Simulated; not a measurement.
# BN: phonons, part 3 of 3

Aim: for BN, 6 runs in a chain (phonons).

DFT PBE+D3(BJ), scalar-relativistic, plane waves, PAW. Earlier steps stand in the parts before.

## Step 6: Phonons

The COD entry's cell or inner coordinates are ideal or old and differ from later refinements, so a difference from it is no clean test against experiment.

input.yaml

```yaml
crystal:
  lattice:
    - [2.5064, 0.0, 0.0]
    - [-1.2532, 2.170606072, 0.0]
    - [0.0, 0.0, 6.748626]
  atoms:
    - { symbol: B, position: [0.3333333333, 0.6666666667, 0.25] }
    - { symbol: B, position: [0.6666666667, 0.3333333333, 0.75] }
    - { symbol: "N", position: [0.3333333333, 0.6666666667, 0.75] }
    - { symbol: "N", position: [0.6666666667, 0.3333333333, 0.25] }
scf:
  occupations: { method: fixed }
output: {}
hamiltonian:
  xc: pbe
  dispersion: d3bj
kpoints:
  mp_grid: { grid: [12, 12, 4] }
phonons:
  method: dfpt
  dielectric: true
  rigid_motions: translations
```

On the command line:

```sh
$ dft run input.yaml --threads 2 --pin off --max-ram 8192MiB --backend cpu --events-out ev --progress --plain --runs-dir out
```

The log of the run:

```text
Engine: dft, x86_64-unknown-linux-gnu
Pseudopotentials: kind: paw
Pseudopotential: B, paw, valence charge 3, recommended cutoff 420 eV (normal), B.paw
Pseudopotential: N, paw, valence charge 5, recommended cutoff 420 eV (normal), N.paw
Functional definition: PBE
  parameter kappa = 0.804
  parameter beta = 0.06672455060314922
  exchange = pbe_x(kappa = kappa, mu = beta*pi^2/3)
  correlation = pbe_c(beta = beta)
Crystal: 4 atoms, lattice volume = 36.715 Å³
Basis set: ecut = 420 eV, 713 PW (Γ), exchange–correlation on 36×36×96 points (8 copies of the dense FFT grid, shifted against one another)
Bands: 12, of which v1, the nominal top of the filled ones, is band 8 counted from 1 (7 counted from 0)
Symmetry: 24 space group operations
k-points: 164 of 576 (irreducible under 2 space group operations, time reversal used)
Non-local potential: B, projectors of the file, l = 0: 2, l = 1: 2, l = 2: 1
Non-local potential: N, projectors of the file, l = 0: 2, l = 1: 2, l = 2: 1
PAW form: soft (Blöchl's): semilocal exchange-correlation on the pseudo side does not see the compensation charge
PAW one-centre angular grid: B, 110 points (default); XC on 64 Gauss nodes
PAW one-centre angular grid: N, 110 points (default); XC on 64 Gauss nodes
Initial density: superposition of atomic densities (neutral atoms: chi_scale 0, normalization atom), corrected by the library's trained network
Initial wavefunctions: pseudopotential atomic-orbital guess
Functional: x = pbe(κ = 0.804, μ = 0.2195149727645171), c = pbe(β = 0.06672455060314922)
SCF iter   1: F=—  HF=-1085.369672 eV  |F-HF|=—  |Δ(HF+E_count)|=         —  Δρ=1.60e-3  dr2=2.71e-4  ethr=1.77e-3  ⟨swp⟩=5.0  Hψ=10289  notcnv=0  defer=297
preconditioner: auto → none  [insulator: Δε(μ)=4.294 eV  Ē_g=15.780 eV  n_scr=4 (ndim 8)  ℏωp=24.5 eV  f_vac=0.028  ε∞_Penn≈3.4]
SCF iter   2: F=—  HF=-1085.370711 eV  |F-HF|=—  |Δ(HF+E_count)|=   1.04e-3  Δρ=7.81e-4  dr2=4.93e-5  ethr=1.69e-6  ⟨swp⟩=2.3  Hψ=4852  notcnv=0  defer=328
SCF iter   3: F=—  HF=-1085.370997 eV  |F-HF|=—  |Δ(HF+E_count)|=   2.86e-4  Δρ=3.76e-4  dr2=9.83e-6  ethr=3.08e-7  ⟨swp⟩=2.0  Hψ=3360  notcnv=0  defer=319
SCF iter   4: F=—  HF=-1085.371089 eV  |F-HF|=—  |Δ(HF+E_count)|=   9.16e-5  Δρ=2.18e-5  dr2=5.74e-8  ethr=6.14e-8  ⟨swp⟩=2.0  Hψ=3593  notcnv=0  defer=294
SCF iter   5: F=—  HF=-1085.371088 eV  |F-HF|=—  |Δ(HF+E_count)|=   4.72e-7  Δρ=4.62e-6  dr2=5.25e-9  ethr=3.59e-10  ⟨swp⟩=2.0  Hψ=3276  notcnv=0  defer=41
SCF iter   6: F=-1085.371088 eV  HF=-1085.371088 eV  |F-HF|=1.77e-10  |Δ(HF+E_count)|=   7.12e-9  Δρ=4.75e-7  dr2=3.51e-11  ethr=1.00e-12  ⟨swp⟩=6.6  Hψ=13546  notcnv=0
SCF 1 converged in 6 iterations: F = -1085.371088 eV  dr2 = 3.51e-11
DFPT response loops at Γ: preconditioner auto → Resta (q_TF=auto, 2.376 Å⁻¹)  ε∞=3.7 (no band partly filled); β = 1.00, the filter's whole step (`scf.mixing.beta` (0.50) is not read by the response loops at its default; to damp them type it under 1.00, their step now; it binds the ground state too); Broyden in place of MSR1
SCF converged after 6 iterations
Free energy (F): -1085.371088 eV
Harris-Foulkes:  -1085.371088 eV  (|F-HF|=1.77e-10)
Internal energy: -1085.371088 eV  (E = F + TS)
E sigma→0 (E₀):  -1085.371088 eV
Fermi energy:    4.560072 eV
--- Per-component energies (eV) ---
  E_band       = -40.826382
  E_kinetic    = 366.566831
  E_local      = -708.980197  (includes V_loc(G=0)·N_el)
  E_nonlocal   = 115.594963
  E_hartree    = 230.182344
  E_xc         = -184.355465
  E_vxc        = -228.716315  (∫ρ·V_xc dr)
  E_paw        = -413.609914  (= ΣΔE_a)
  E_vpaw       = -45.656604  (= ΣTr[D̂ρ^β])
  E_aug_tail   = 0.000202  (compensation charges beyond the density's cutoff)
  E_ewald      = -490.217303
  E_disp       = -0.552551  (pairwise vdW)
  E_smearing   = -0.000000  (= −TS)
  E_closure    = -0.000000  (closes the sum)
  Σ components = -1085.371088   (vs F -1085.371088, Δ=0.00e0)
--- Band table (eV; the first three rows and the last of 164) ---
  k-point 0: bands = ["-13.2028", "-12.9428", "-1.5698", "0.3954", "3.2278", "3.2278", "3.2581", "3.2581", "9.7255", "14.6773", "16.1181", "16.1181"]
  k-point 1: bands = ["-13.1665", "-12.9827", "-1.3293", "0.0419", "3.2325", "3.2325", "3.2541", "3.2541", "10.3915", "13.7687", "16.1336", "16.1336"]
  k-point 2: bands = ["-13.0764", "-13.0764", "-0.6963", "-0.6963", "3.2431", "3.2431", "3.2431", "3.2431", "11.9978", "11.9978", "16.1715", "16.1715"]
  k-point 163: bands = ["-10.1172", "-10.1172", "-3.0177", "-3.0177", "-1.2934", "-1.2934", "3.4365", "3.4365", "10.2556", "10.2556", "16.5598", "16.5598"]
--- Phonons (Γ-DFPT): 4 representative perturbations + reference, on 164 of 576 k-points (Σ response iterations 12) ---
  k mesh reduced under 2 symmetry operations, with k and −k counted as one. Each operation leaves every solved perturbation unchanged. A smaller set is not considered because the run solves the response to a homogeneous field
  ASR residual: 1.648e-4 → 0.000e0 eV/Å²; symmetrization residual: 1.086e-6 eV/Å²
  pairwise dispersion correction: d3bj (s6 = 1.0, s8 = 0.7875, a1 = 0.4289, a2_bohr = 4.4407), with the weights of each atom's references fixed at the reference crystal's, and the forces and stress that the weights' published response gives there kept as a pressure on the atom's counted neighbours (hamiltonian.dispersion)
  ASR residual per site (eV/Å²): 1.31e-4 1.31e-4 1.65e-4 1.65e-4
  Γ frequencies (cm⁻¹): 0.00 0.00 0.00 41.58 41.58 103.64 747.34 795.34 1354.24 1354.24 1354.33 1354.33
  ε∞ (high-frequency dielectric tensor):
        4.693631     0.000000     0.000000
        0.000000     4.693631     0.000000
        0.000000     0.000000     2.619963
  ε⁰ (static dielectric tensor: ions relaxed, cell fixed):
        6.459878    -0.000000    -0.000000
       -0.000000     6.459878     0.000000
       -0.000000     0.000000     3.020968
  ε⁰ − ε∞ (ionic part):
        1.766247    -0.000000    -0.000000
       -0.000000     1.766247     0.000000
       -0.000000     0.000000     0.401005
  softest optical mode at Γ: 41.58 cm⁻¹; the repairs (sum rule, projections) moved no ω² at Γ by more than (1.90 cm⁻¹)²
  Born effective charges Z* (e; rows j = field, columns β = displacement):
    site 0:
         2.71556   -0.00000    0.00000
         0.00000    2.71556    0.00000
         0.00000    0.00000    0.71400
    site 1:
         2.71556   -0.00000    0.00000
         0.00000    2.71556    0.00000
        -0.00000    0.00000    0.71400
    site 2:
        -2.71556    0.00000   -0.00000
         0.00000   -2.71556   -0.00000
         0.00000   -0.00000   -0.71400
    site 3:
        -2.71556   -0.00000   -0.00000
         0.00000   -2.71556   -0.00000
        -0.00000   -0.00000   -0.71400
  Z* charge neutrality: 1.469e-5 e pre-enforcement
  k-mesh period / interband length: 30.1 Å / 1.33 Å = 22.53 at k = (0.0000, -0.5000, 0.2500), direct gap 4.979 eV — 14 or more, which is no proof of convergence
  optical modes at Γ without the LO–TO term, one row a degenerate level:
      ω (cm⁻¹)  modes    IR ((D/Å)²/amu)
         41.58      2             0.0000
        103.64      1             0.0000
        747.34      1             3.8554
        795.34      1             0.0000
       1354.24      2             0.0000
       1354.33      2           111.5370
  optical modes at Γ + LO–TO along q̂ = [1.0000, 0.0000, 0.0000]:
      ω (cm⁻¹)  modes    IR ((D/Å)²/amu)
         41.58      2             0.0000
        103.64      1             0.0000
        747.34      1             3.8554
        795.34      1             0.0000
       1354.24      2             0.0000
       1354.33      1            55.7685
       1588.85      1            55.7685
  optical modes at Γ + LO–TO along q̂ = [0.0000, 1.0000, 0.0000]:
      ω (cm⁻¹)  modes    IR ((D/Å)²/amu)
         41.58      2             0.0000
        103.64      1             0.0000
        747.34      1             3.8554
        795.34      1             0.0000
       1354.24      2             0.0000
       1354.33      1            55.7685
       1588.85      1            55.7685
  optical modes at Γ + LO–TO along q̂ = [0.0000, 0.0000, 1.0000]:
      ω (cm⁻¹)  modes    IR ((D/Å)²/amu)
         41.58      2             0.0000
        103.64      1             0.0000
        795.34      1             0.0000
        802.49      1             3.8554
       1354.24      2             0.0000
       1354.33      2           111.5370
```

It took 28 s on 2 threads of Intel Xeon at 2.30GHz, shared host; peak memory 0.63 GiB.

Optical levels at the zone centre, without the three acoustic modes and without the macroscopic field of LO modes (i: imaginary):

```
cm⁻¹    meV  modes  IR intensity ((D/Å)²/amu)
  42    5.2      2                       0.00
 104   12.8      1                       0.00
 747   92.7      1                       3.86
 795   98.6      1                       0.00
1354  167.9      2                       0.00
1354  167.9      2                     111.54
```

Born effective charges (e), diagonal parts, one row a distinct site:

| atom | Z*xx | Z*yy | Z*zz | mean |
| --- | --- | --- | --- | --- |
| B1 | 2.72 | 2.72 | 0.71 | 2.05 |
| N3 | -2.72 | -2.72 | -0.71 | -2.05 |

Each polar mode adds Δε = (4.92064×10⁷/V)·S/ν² along x (S its oscillator strength in e²/amu, ν in cm⁻¹, V = 36.72 Å³):

```
ν (cm⁻¹)    S_xx    Δε
  1354.3  2.4173  1.77
```

The sum is 1.77; with ε∞,xx = 4.69 that makes 6.46, and the run's static tensor has 6.46.

For a wave vector along x the longitudinal modes lie at 1589 cm⁻¹. The Lyddane–Sachs–Teller product Π(ν_LO/ν_TO)² = 1.38 matches ε0/ε∞ = 1.38.

## Step 7: Phonons

Changes to input.yaml since step 6:

```diff
@@ -4,3 +4,3 @@
     - [-1.2532, 2.170606072, 0.0]
-    - [0.0, 0.0, 6.748626]
+    - [0.0, 0.0, 6.947115]
   atoms:
```

On the command line:

```sh
$ dft run input.yaml --threads 2 --pin off --max-ram 8192MiB --backend cpu --events-out ev --progress --plain --runs-dir out
```

The log of the run:

```text
Engine: dft, x86_64-unknown-linux-gnu
Pseudopotentials: kind: paw
Pseudopotential: B, paw, valence charge 3, recommended cutoff 420 eV (normal), B.paw
Pseudopotential: N, paw, valence charge 5, recommended cutoff 420 eV (normal), N.paw
Functional definition: PBE
  parameter kappa = 0.804
  parameter beta = 0.06672455060314922
  exchange = pbe_x(kappa = kappa, mu = beta*pi^2/3)
  correlation = pbe_c(beta = beta)
Crystal: 4 atoms, lattice volume = 37.795 Å³
Basis set: ecut = 420 eV, 737 PW (Γ), exchange–correlation on 36×36×96 points (8 copies of the dense FFT grid, shifted against one another)
Bands: 12, of which v1, the nominal top of the filled ones, is band 8 counted from 1 (7 counted from 0)
Symmetry: 24 space group operations
k-points: 164 of 576 (irreducible under 2 space group operations, time reversal used)
Non-local potential: B, projectors of the file, l = 0: 2, l = 1: 2, l = 2: 1
Non-local potential: N, projectors of the file, l = 0: 2, l = 1: 2, l = 2: 1
PAW form: soft (Blöchl's): semilocal exchange-correlation on the pseudo side does not see the compensation charge
PAW one-centre angular grid: B, 110 points (default); XC on 64 Gauss nodes
PAW one-centre angular grid: N, 110 points (default); XC on 64 Gauss nodes
Initial density: superposition of atomic densities (neutral atoms: chi_scale 0, normalization atom), corrected by the library's trained network
Initial wavefunctions: pseudopotential atomic-orbital guess
Functional: x = pbe(κ = 0.804, μ = 0.2195149727645171), c = pbe(β = 0.06672455060314922)
SCF iter   1: F=—  HF=-1085.364216 eV  |F-HF|=—  |Δ(HF+E_count)|=         —  Δρ=1.80e-3  dr2=3.76e-4  ethr=1.77e-3  ⟨swp⟩=5.2  Hψ=10399  notcnv=0  defer=297
preconditioner: auto → none  [insulator: Δε(μ)=4.334 eV  Ē_g=15.722 eV  n_scr=4 (ndim 8)  ℏωp=24.2 eV  f_vac=0.042  ε∞_Penn≈3.4]
SCF iter   2: F=—  HF=-1085.365274 eV  |F-HF|=—  |Δ(HF+E_count)|=   1.06e-3  Δρ=8.55e-4  dr2=6.58e-5  ethr=2.35e-6  ⟨swp⟩=2.4  Hψ=4852  notcnv=0  defer=328
SCF iter   3: F=—  HF=-1085.365563 eV  |F-HF|=—  |Δ(HF+E_count)|=   2.89e-4  Δρ=4.15e-4  dr2=1.24e-5  ethr=4.11e-7  ⟨swp⟩=2.0  Hψ=3352  notcnv=0  defer=320
SCF iter   4: F=—  HF=-1085.365663 eV  |F-HF|=—  |Δ(HF+E_count)|=   1.00e-4  Δρ=2.92e-5  dr2=1.08e-7  ethr=7.75e-8  ⟨swp⟩=2.0  Hψ=3608  notcnv=0  defer=300
SCF iter   5: F=—  HF=-1085.365665 eV  |F-HF|=—  |Δ(HF+E_count)|=   1.11e-6  Δρ=6.78e-6  dr2=1.43e-8  ethr=6.73e-10  ⟨swp⟩=2.0  Hψ=3280  notcnv=0  defer=40
SCF iter   6: F=-1085.365665 eV  HF=-1085.365665 eV  |F-HF|=1.55e-10  |Δ(HF+E_count)|=   4.58e-9  Δρ=5.11e-7  dr2=5.83e-11  ethr=1.00e-12  ⟨swp⟩=6.9  Hψ=13816  notcnv=0
SCF 1 converged in 6 iterations: F = -1085.365665 eV  dr2 = 5.83e-11
DFPT response loops at Γ: preconditioner auto → Resta (q_TF=auto, 2.364 Å⁻¹)  ε∞=3.7 (no band partly filled); β = 1.00, the filter's whole step (`scf.mixing.beta` (0.50) is not read by the response loops at its default; to damp them type it under 1.00, their step now; it binds the ground state too); Broyden in place of MSR1
SCF converged after 6 iterations
Free energy (F): -1085.365665 eV
Harris-Foulkes:  -1085.365665 eV  (|F-HF|=1.55e-10)
Internal energy: -1085.365665 eV  (E = F + TS)
E sigma→0 (E₀):  -1085.365665 eV
Fermi energy:    4.266372 eV
--- Per-component energies (eV) ---
  E_band       = -45.576482
  E_kinetic    = 366.461513
  E_local      = -739.355071  (includes V_loc(G=0)·N_el)
  E_nonlocal   = 115.586031
  E_hartree    = 243.013194
  E_xc         = -184.307819
  E_vxc        = -228.644477  (∫ρ·V_xc dr)
  E_paw        = -413.605279  (= ΣΔE_a)
  E_vpaw       = -45.650915  (= ΣTr[D̂ρ^β])
  E_aug_tail   = 0.000203  (compensation charges beyond the density's cutoff)
  E_ewald      = -472.625193
  E_disp       = -0.533243  (pairwise vdW)
  E_smearing   = -0.000000  (= −TS)
  E_closure    = -0.000000  (closes the sum)
  Σ components = -1085.365665   (vs F -1085.365665, Δ=0.00e0)
--- Band table (eV; the first three rows and the last of 164) ---
  k-point 0: bands = ["-13.4730", "-13.2662", "-1.7497", "-0.0514", "2.9336", "2.9336", "2.9551", "2.9551", "9.2749", "14.0430", "15.8335", "15.8335"]
  k-point 1: bands = ["-13.4439", "-13.2978", "-1.5391", "-0.3510", "2.9362", "2.9362", "2.9518", "2.9518", "9.8859", "13.1170", "15.8454", "15.8454"]
  k-point 2: bands = ["-13.3720", "-13.3720", "-0.9881", "-0.9881", "2.9443", "2.9443", "2.9443", "2.9443", "11.3926", "11.3926", "15.8752", "15.8752"]
  k-point 163: bands = ["-10.4142", "-10.4142", "-3.3140", "-3.3140", "-1.5900", "-1.5900", "3.1431", "3.1431", "9.9658", "9.9658", "16.1150", "16.1150"]
--- Phonons (Γ-DFPT): 4 representative perturbations + reference, on 164 of 576 k-points (Σ response iterations 12) ---
  k mesh reduced under 2 symmetry operations, with k and −k counted as one. Each operation leaves every solved perturbation unchanged. A smaller set is not considered because the run solves the response to a homogeneous field
  ASR residual: 1.807e-4 → 0.000e0 eV/Å²; symmetrization residual: 1.323e-6 eV/Å²
  pairwise dispersion correction: d3bj (s6 = 1.0, s8 = 0.7875, a1 = 0.4289, a2_bohr = 4.4407), with the weights of each atom's references fixed at the reference crystal's, and the forces and stress that the weights' published response gives there kept as a pressure on the atom's counted neighbours (hamiltonian.dispersion)
  ASR residual per site (eV/Å²): 1.10e-4 1.10e-4 1.81e-4 1.81e-4
  Γ frequencies (cm⁻¹): 0.00 0.00 0.00 35.79 35.79 84.18 753.19 796.02 1354.44 1354.44 1354.58 1354.58
  ε∞ (high-frequency dielectric tensor):
        4.596835     0.000000     0.000000
        0.000000     4.596835     0.000000
        0.000000     0.000000     2.503468
  ε⁰ (static dielectric tensor: ions relaxed, cell fixed):
        6.310359     0.000000     0.000000
        0.000000     6.310359    -0.000000
        0.000000    -0.000000     2.835719
  ε⁰ − ε∞ (ionic part):
        1.713524     0.000000     0.000000
        0.000000     1.713524    -0.000000
        0.000000    -0.000000     0.332251
  softest optical mode at Γ: 35.79 cm⁻¹; the repairs (sum rule, projections) moved no ω² at Γ by more than (1.98 cm⁻¹)²
  Born effective charges Z* (e; rows j = field, columns β = displacement):
    site 0:
         2.71426    0.00000    0.00000
         0.00000    2.71426    0.00000
         0.00000    0.00000    0.66457
    site 1:
         2.71426    0.00000    0.00000
         0.00000    2.71426    0.00000
         0.00000    0.00000    0.66457
    site 2:
        -2.71426   -0.00000    0.00000
         0.00000   -2.71426    0.00000
         0.00000    0.00000   -0.66457
    site 3:
        -2.71426   -0.00000    0.00000
         0.00000   -2.71426    0.00000
         0.00000    0.00000   -0.66457
  Z* charge neutrality: 1.447e-5 e pre-enforcement
  k-mesh period / interband length: 30.1 Å / 1.34 Å = 22.49 at k = (0.0000, -0.5000, 0.0000), direct gap 4.872 eV — 14 or more, which is no proof of convergence
  optical modes at Γ without the LO–TO term, one row a degenerate level:
      ω (cm⁻¹)  modes    IR ((D/Å)²/amu)
         35.79      2             0.0000
         84.18      1             0.0000
        753.19      1             3.3400
        796.02      1             0.0000
       1354.44      2             0.0000
       1354.58      2           111.4307
  optical modes at Γ + LO–TO along q̂ = [1.0000, 0.0000, 0.0000]:
      ω (cm⁻¹)  modes    IR ((D/Å)²/amu)
         35.79      2             0.0000
         84.18      1             0.0000
        753.19      1             3.3400
        796.02      1             0.0000
       1354.44      2             0.0000
       1354.58      1            55.7153
       1587.09      1            55.7153
  optical modes at Γ + LO–TO along q̂ = [0.0000, 1.0000, 0.0000]:
      ω (cm⁻¹)  modes    IR ((D/Å)²/amu)
         35.79      2             0.0000
         84.18      1             0.0000
        753.19      1             3.3400
        796.02      1             0.0000
       1354.44      2             0.0000
       1354.58      1            55.7153
       1587.09      1            55.7153
  optical modes at Γ + LO–TO along q̂ = [0.0000, 0.0000, 1.0000]:
      ω (cm⁻¹)  modes    IR ((D/Å)²/amu)
         35.79      2             0.0000
         84.18      1             0.0000
        796.02      1             0.0000
        801.61      1             3.3400
       1354.44      2             0.0000
       1354.58      2           111.4307
```

It took 35 s on 2 threads of Intel Xeon at 2.30GHz, shared host; peak memory 0.63 GiB.

Optical levels at the zone centre, without the three acoustic modes and without the macroscopic field of LO modes (i: imaginary):

```
cm⁻¹  modes  IR intensity ((D/Å)²/amu)
  36      2                       0.00
  84      1                       0.00
 753      1                       3.34
 796      1                       0.00
1354      2                       0.00
1355      2                     111.43
```

Born effective charges (e), diagonal parts, one row a distinct site:

| atom | Z*xx | Z*yy | Z*zz | mean |
| --- | --- | --- | --- | --- |
| B1 | 2.71 | 2.71 | 0.66 | 2.03 |
| N3 | -2.71 | -2.71 | -0.66 | -2.03 |

Each polar mode adds Δε = (4.92064×10⁷/V)·S/ν² along x (S its oscillator strength in e²/amu, ν in cm⁻¹, V = 37.80 Å³):

| ν (cm⁻¹) | S_xx | Δε |
| --- | --- | --- |
| 1354.6 | 2.4150 | 1.71 |

The sum is 1.71; with ε∞,xx = 4.60 that makes 6.31, and the run's static tensor has 6.31.

For a wave vector along x the longitudinal modes lie at 1587 cm⁻¹. The Lyddane–Sachs–Teller product Π(ν_LO/ν_TO)² = 1.37 matches ε0/ε∞ = 1.37.

## Step 8: The runs side by side

This closing draws on all 3 parts.

```
                                          quantity               value
optical modes at Γ (without the LO field) (step 2)     45 to 1411 cm⁻¹
                     ε∞, principal values (step 2)    2.69, 4.72, 4.72
                    ε0 with the ions free (step 2)       3.2, 6.4, 6.4
                        mean Born charges (step 2)  B +2.05, N -2.05 e
                   LO modes for q along x (step 2)           1642 cm⁻¹
optical modes at Γ (without the LO field) (step 3)     47 to 1299 cm⁻¹
                     ε∞, principal values (step 3)    2.73, 4.80, 4.80
                    ε0 with the ions free (step 3)       3.2, 6.7, 6.7
                        mean Born charges (step 3)  B +2.08, N -2.08 e
                   LO modes for q along x (step 3)           1539 cm⁻¹
optical modes at Γ (without the LO field) (step 4)     49 to 1245 cm⁻¹
                     ε∞, principal values (step 4)    2.75, 4.84, 4.84
                    ε0 with the ions free (step 4)       3.2, 6.9, 6.9
                        mean Born charges (step 4)  B +2.09, N -2.09 e
                   LO modes for q along x (step 4)           1490 cm⁻¹
optical modes at Γ (without the LO field) (step 5)     50 to 1193 cm⁻¹
                     ε∞, principal values (step 5)    2.77, 4.89, 4.89
                    ε0 with the ions free (step 5)       3.2, 7.1, 7.1
                        mean Born charges (step 5)  B +2.10, N -2.10 e
                   LO modes for q along x (step 5)           1443 cm⁻¹
optical modes at Γ (without the LO field) (step 6)     42 to 1354 cm⁻¹
                     ε∞, principal values (step 6)    2.62, 4.69, 4.69
                    ε0 with the ions free (step 6)       3.0, 6.5, 6.5
                        mean Born charges (step 6)  B +2.05, N -2.05 e
                   LO modes for q along x (step 6)           1589 cm⁻¹
optical modes at Γ (without the LO field) (step 7)     36 to 1355 cm⁻¹
                     ε∞, principal values (step 7)    2.50, 4.60, 4.60
                    ε0 with the ions free (step 7)       2.8, 6.3, 6.3
                        mean Born charges (step 7)  B +2.03, N -2.03 e
                   LO modes for q along x (step 7)           1587 cm⁻¹
```

All optical modes at Γ (step 2) are real, so no distortion that keeps the cell lowers the energy to second order; that says nothing of other wave vectors. Of the static screening (step 2), 24 % comes from the ions' motion. All optical modes at Γ (step 3) are real. Of the static screening (step 3), 26 % comes from the ions' motion. All optical modes at Γ (step 4) are real. The ions give 27 % of the static dielectric constant (step 4). All optical modes at Γ (step 5) are real.
